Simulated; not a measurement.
**ScAg: stress in a strained cell**

Aim: deform ScAg (equal xy, yz and zx engineering shear strains of -2 %) and compute stress, forces and field gradients with LAPW, PAW and all-electron datasets made for the crystal.

Program: an electronic-structure code. Level of theory: DFT PBEsol, scalar-relativistic. These are calculated values, not measurements.

### 1 The structure to begin with

It takes space group Pm-3m (No. 221, cubic). The conventional cell has a = 3.412 Å, b = 3.412 Å, c = 3.412 Å, α = 90.00°, β = 90.00°, γ = 90.00°. Around Sc (site symmetry m-3m) lie 8 Ag at 2.95 Å. Around Ag (site symmetry m-3m) lie 8 Sc at 2.95 Å.

Coordinates:

```xyz
2
Lattice="3.4120 0.0000 0.0000 0.0000 3.4120 0.0000 0.0000 0.0000 3.4120" Properties=species:S:1:pos:R:3 pbc="T T T"
Sc    1.7060    1.7060    1.7060
Ag    0.0000    0.0000    0.0000
```

Atoms are numbered in the order of the input: Sc1, Ag2.

### 2 After the deformation

Space group Pm-3m before, R-3m after.

### 3 LAPW, all electrons

Input file input.yaml:

```yaml
crystal:
  lattice:
    - [3.412, -0.03412, -0.03412]
    - [-0.03412, 3.412, -0.03412]
    - [-0.03412, -0.03412, 3.412]
  atoms:
    - { symbol: Sc, position: [0.5, 0.5, 0.5] }
    - { symbol: Ag, position: [0.0, 0.0, 0.0] }
kpoints:
  mp_grid: { grid: [10, 10, 10] }
  band_path:
    path:
      - [0.0, 0.0, 0.0]
      - [0.5, 0.0, 0.0]
      - [0.5, -0.5, 0.5]
      - [0.4804921086, -0.5195078914, 0.4804921086]
      - [0.4804921086, 0.4804921086, 0.4804921086]
      - [0.0, 0.0, 0.0]
      - [0.5, -0.5, 0.0]
    npoints: 5
scf:
  occupations: { method: fermi_dirac, width: 0.05 }
hamiltonian:
  xc: pbesol
  pseudopotentials: { kind: all_electron, lapw: { basis_error: 0.0005 } }
output:
  forces: true
  stress: true
  eigenvalues: true
```

Command:

```sh
dft run input.yaml --threads 1 --pin off --max-ram 3072MiB --backend cpu --events-out ev --progress --plain --runs-dir out
```

Log, cut to the lines that bear on the results:

```text
LAPW: plane waves up to 7.954 Å⁻¹, error target 5.0e-4 eV per atom; small_component_spin mean_spin; Sc in spheres of 1.407 Å, 11 of its electrons in bands, Dirac shells []; Ag in spheres of 1.489 Å, 19 of its electrons in bands, Dirac shells []
[...]
Pseudopotentials: kind: all_electron
Pseudopotential: Sc, LAPW, valence charge 11, Koelling and Harmon's equation, gaussian nucleus
Pseudopotential: Ag, LAPW, valence charge 19, Koelling and Harmon's equation, gaussian nucleus
Functional definition: PBEsol
[...]
Crystal: 2 atoms, lattice volume = 39.710 Å³
Basis set: ecut = 241.05169021047374 eV, 353 PW (Γ), exchange–correlation at level 2
Bands: 19, of which v1, the nominal top of the filled ones, is band 15 counted from 1 (14 counted from 0)
Symmetry: 12 space group operations
Space group: R-3m (ITA 166), of the structure as read, at distance tolerance 3.4e-5 Å
k-points: 116 of 1000
[...]
SCF iter   1: F=—  HF=-165360.699405 eV  |F-HF|=—  |Δ(HF+E_count)|=         —  Δρ=2.91e-2  dr2=3.50e-1  ethr=1.17e-3  ⟨swp⟩=2.0  Hψ=16139  notcnv=0
[...]
the basis was enlarged: its passes take 305.1 KiB over the memory plan, 1 of 1 planned eigensolver slots
[...]
SCF iter  10: F=-165359.735452 eV  HF=-165359.735452 eV  |F-HF|=3.84e-9  |Δ(HF+E_count)|=   2.01e-8  Δρ=4.99e-6  dr2=1.20e-8  ethr=6.70e-10  ⟨swp⟩=2.0  Hψ=6582  notcnv=0
[...]
NSCF: frozen V_eff on 31 k-points
SCF converged after 10 iterations
Free energy (F): -165359.735452 eV
[...]
E sigma→0 (E₀):  -165359.728566 eV
Entropy (-TS):   -0.013772 eV (-6.886 meV/atom)
Fermi energy:    14.356179 eV
[...]
--- Forces (eV/Å), atoms counted from 1 ---
  atom   1  Sc     0.00000000    -0.00000000    -0.00000000
  atom   2  Ag     0.00000000     0.00000000    -0.00000000
[...]
--- Stress (GPa, compression-positive) ---
       -2.088543       0.879296       0.879296
        0.879296      -2.088543       0.879296
        0.879296       0.879296      -2.088543
  P = ⅓ Tr σ = -2.0885 GPa (-20.885 kbar)
--- Band table (eV; the first three rows and the last of 116) ---
  k-point 0: bands = ["-78.1517", "-41.6358", "-41.6067", "-41.6067", "-35.5093", "-14.1461", "-14.1397", "-14.1397", "7.4832", "8.6585", "8.6585", "9.6086", "9.7115", "9.7115", "14.9002", "14.9002", "17.0236", "17.0236", "17.0725"]
[...]
```

Run time: 27 s. Hardware: 1 thread of Arm Neoverse V1, shared host; peak memory 0.49 GiB.

In short: pressure -2.09 GPa; no gap.

### 4 PAW with frozen cores

Input file input.yaml:

```yaml
crystal:
  lattice:
    - [3.412, -0.03412, -0.03412]
    - [-0.03412, 3.412, -0.03412]
    - [-0.03412, -0.03412, 3.412]
  atoms:
    - { symbol: Sc, position: [0.5, 0.5, 0.5] }
    - { symbol: Ag, position: [0.0, 0.0, 0.0] }
kpoints:
  mp_grid: { grid: [10, 10, 10] }
scf:
  occupations: { method: fermi_dirac, width: 0.05 }
hamiltonian:
  xc: pbesol
  pseudopotentials: { kind: paw }
output:
  forces: true
  stress: true
  eigenvalues: true
  efg: { contact_densities: true }
  write_density: true
  write_potential: true
  elf: true
  volumetric_format: npy
```

Command:

```sh
dft run input.yaml --threads 1 --pin off --max-ram 3072MiB --backend cpu --events-out ev --progress --plain --runs-dir out
```

Log, cut to the lines that bear on the results:

```text
Ag: output.efg is read without spin–orbit coupling, which moves field gradients at and beside such atoms by some per cent and up to a factor of two; PAW files take it under magnetization.noncollinear and magnetization.spin_orbit
[...]
Pseudopotentials: kind: paw
Pseudopotential: Sc, paw, valence charge 11, recommended cutoff 420 eV (normal)
Pseudopotential: Ag, paw, valence charge 19, recommended cutoff 420 eV (normal)
[... 1 set-up line as earlier in the session ...]
[...]
Crystal: 2 atoms, lattice volume = 39.710 Å³
Basis set: ecut = 420 eV, 763 PW (Γ), exchange–correlation on 48×48×48 points (8 copies of the dense FFT grid, shifted against one another)
Bands: 19, of which v1, the nominal top of the filled ones, is band 15 counted from 1 (14 counted from 0)
[... 2 set-up lines as earlier in the session ...]
k-points: 116 of 1000
[...]
  atom   1  Sc     0.00000000     0.00000000     0.00000000
  atom   2  Ag     0.00000000     0.00000000     0.00000000
[...]
--- Stress (GPa, compression-positive) ---
       -2.083081       0.881166       0.881166
        0.881166      -2.083081       0.881166
        0.881166       0.881166      -2.083081
  P = ⅓ Tr σ = -2.0831 GPa (-20.831 kbar)
--- PAW observables at the nuclei: V_zz in 10²¹ V/m², potentials from the cell's mean, atoms counted from 1 ---
  atom   1  Sc V_zz =    -0.050536   η = 0.0000   by run symmetry: allowed
            electrostatic potential = -2372.383760 V   contact ρ = 48430.070421 e/Å³
  atom   2  Ag V_zz =    +1.707623   η = 0.0000   by run symmetry: allowed
            electrostatic potential = -7477.944919 V   contact ρ = 947049.477045 e/Å³
--- Band table (eV; the first three rows and the last of 116) ---
  k-point 0: bands = ["-78.9634", "-42.4507", "-42.4198", "-42.4198", "-36.3149", "-14.9535", "-14.9472", "-14.9472", "6.6745", "7.8513", "7.8513", "8.8002", "8.9041", "8.9041", "14.0923", "14.0923", "16.2165", "16.2165", "16.2654"]
[...]
```

Wall time 7.1 s (1 thread of Arm Neoverse V1, shared host); peak memory 0.42 GiB.

This run gives: pressure -2.08 GPa; no gap; Vzz Sc1 -0.05 (η = 0.00), Ag2 1.71 (η = 0.00) (10²¹ V/m²).

The fields are shown in the conventional cell of this run's space group, carried over from its grid by interpolation.

Density in a lattice plane of the grid's cell (edges 4.87 and 5.79 Å, at 0.000 of the third edge), which holds Sc and Ag.

Ten even steps from ' ' (0.09 e/Å³) to '@' (21.16 e/Å³):
```
##++--..                          ..--++
::::..                              ..::
                                        
                                        
                                        
                                        
                                        
....                                  ..
--::..                              ..::
----::                              ::--
--::..                              ..::
....                                  ..
                                        
                                        
                                        
                                        
                                        
::::..                              ..::
##++--..                          ..--++
@@##==..                          ..==##
```
Columns run along the first of these edges and rows up along the second, over one cell in 20 and 20 even steps from the bottom left corner. Atoms in the plane (fractional): Sc at (0.00, 0.50), Ag at (0.00, 0.00).

ELF in the same plane.

Ten even steps from '0' (0.00) to '9' (0.87):
```
87643233221223323467
65532333221223332355
43322333222223332233
22233333222223333322
22233443333333443322
11112333333333332111
54211233333333321124
88730133333333310378
46862123333333212686
03772123333333212773
46862123333333212686
88730133333333310378
54211233333333321124
11112333333333332111
22233443333333443322
22233333222223333322
43322333222223332233
65532333221223332355
87643233221223323467
98753233321233323578
```
Columns run along the first of these edges and rows up along the second, over one cell in 20 and 20 even steps from the bottom left corner. Atoms in the plane (fractional): Sc at (0.00, 0.50), Ag at (0.00, 0.00).

Both are smooth fields of the valence electrons: close to the nuclei they are not physical.

### 5 Datasets made for this crystal

Edit input.yaml of step 4 so:

```diff
@@ -14,3 +14,3 @@
   xc: pbesol
-  pseudopotentials: { kind: paw }
+  pseudopotentials: { kind: all_electron, datasets: crystal }
 output:
@@ -20,5 +20 @@
   efg: { contact_densities: true }
-  write_density: true
-  write_potential: true
-  elf: true
-  volumetric_format: npy
```

Command:

```sh
dft run input.yaml --threads 1 --pin off --max-ram 3072MiB --backend cpu --events-out ev --progress --plain --runs-dir out
```

Log, cut to the lines that bear on the results:

```text
[...]
band count auto-derived: 21 (N_el = 30.0; filled up to band 15; 19 by the electrons, moments and atoms)
Ag: output.efg is read without spin–orbit coupling, which moves field gradients at and beside such atoms by some per cent and up to a factor of two; PAW files take it under magnetization.noncollinear and magnetization.spin_orbit
[...]
[... 1 set-up line as earlier in the session ...]
Pseudopotential: Sc, paw, valence charge 11, recommended cutoff 260 eV (normal), Koelling and Harmon's equation, gaussian nucleus
Pseudopotential: Ag, paw, valence charge 19, recommended cutoff 260 eV (normal), Koelling and Harmon's equation, gaussian nucleus
[... 1 set-up line as earlier in the session ...]
[...]
Crystal: 2 atoms, lattice volume = 39.710 Å³
Basis set: ecut = 260 eV, 377 PW (Γ), exchange–correlation on 36×36×36 points (8 copies of the dense FFT grid, shifted against one another)
[...]
  atom   1  Sc    -0.00000000     0.00000000    -0.00000000
  atom   2  Ag     0.00000000    -0.00000000     0.00000000
[...]
--- Stress (GPa, compression-positive) ---
       -2.086190       0.879460       0.879460
        0.879460      -2.086190       0.879460
        0.879460       0.879460      -2.086190
  P = ⅓ Tr σ = -2.0862 GPa (-20.862 kbar)
--- PAW observables at the nuclei: V_zz in 10²¹ V/m², potentials from the cell's mean, atoms counted from 1 ---
  atom   1  Sc V_zz =    -0.061755   η = 0.0000   by run symmetry: allowed
            electrostatic potential = -2370.960307 V   contact ρ = 48475.434638 e/Å³
  atom   2  Ag V_zz =    +1.718010   η = 0.0000   by run symmetry: allowed
            electrostatic potential = -7476.089338 V   contact ρ = 947042.969721 e/Å³
--- Band table (eV; the first three rows and the last of 116) ---
  k-point 0: bands = ["-78.1516", "-41.6354", "-41.6068", "-41.6068", "-35.5093", "-14.1461", "-14.1397", "-14.1397", "7.4832", "8.6584", "8.6584", "9.6088", "9.7116", "9.7116", "14.9002", "14.9002", "17.0235", "17.0235", "17.0724"]
[...]
```

It took 15 s on 1 thread of Arm Neoverse V1, shared host; peak memory 0.53 GiB.

In short: pressure -2.09 GPa; no gap; Vzz Sc1 -0.06 (η = 0.00), Ag2 1.72 (η = 0.00) (10²¹ V/m²).

### 6 Stress and forces compared

Stress (GPa, compression positive):

```csv
method,xx,yy,zz,yz,xz,xy
LAPW,-2.09,-2.09,-2.09,0.88,0.88,0.88
PAW,-2.08,-2.08,-2.08,0.88,0.88,0.88
crystal datasets,-2.09,-2.09,-2.09,0.88,0.88,0.88
```

```
          method  pressure (GPa)  Vzz Sc1 (10²¹ V/m²)  Vzz Ag2 (10²¹ V/m²)  SCF cycles, all passes
            LAPW           -2.09                    –                    –                      10
             PAW           -2.08                -0.05                 1.71                       6
crystal datasets           -2.09                -0.06                 1.72                      11
```

### 7 Outcome

| quantity | value |
| --- | --- |
| pressure | LAPW -2.09, PAW -2.08, crystal datasets -2.09 GPa |
| largest shear or deviatoric stress (LAPW) | 0.88 GPa |

What this shows: The largest part of the stress beyond the pressure is 0.88 GPa in size; the atoms are carried along and not relaxed. No run of the undeformed cell stands beside it, so the pressure holds what the given cell had before the change. PAW: stress within 0.01 GPa of LAPW. Crystal datasets: stress within 0.01 GPa of LAPW.
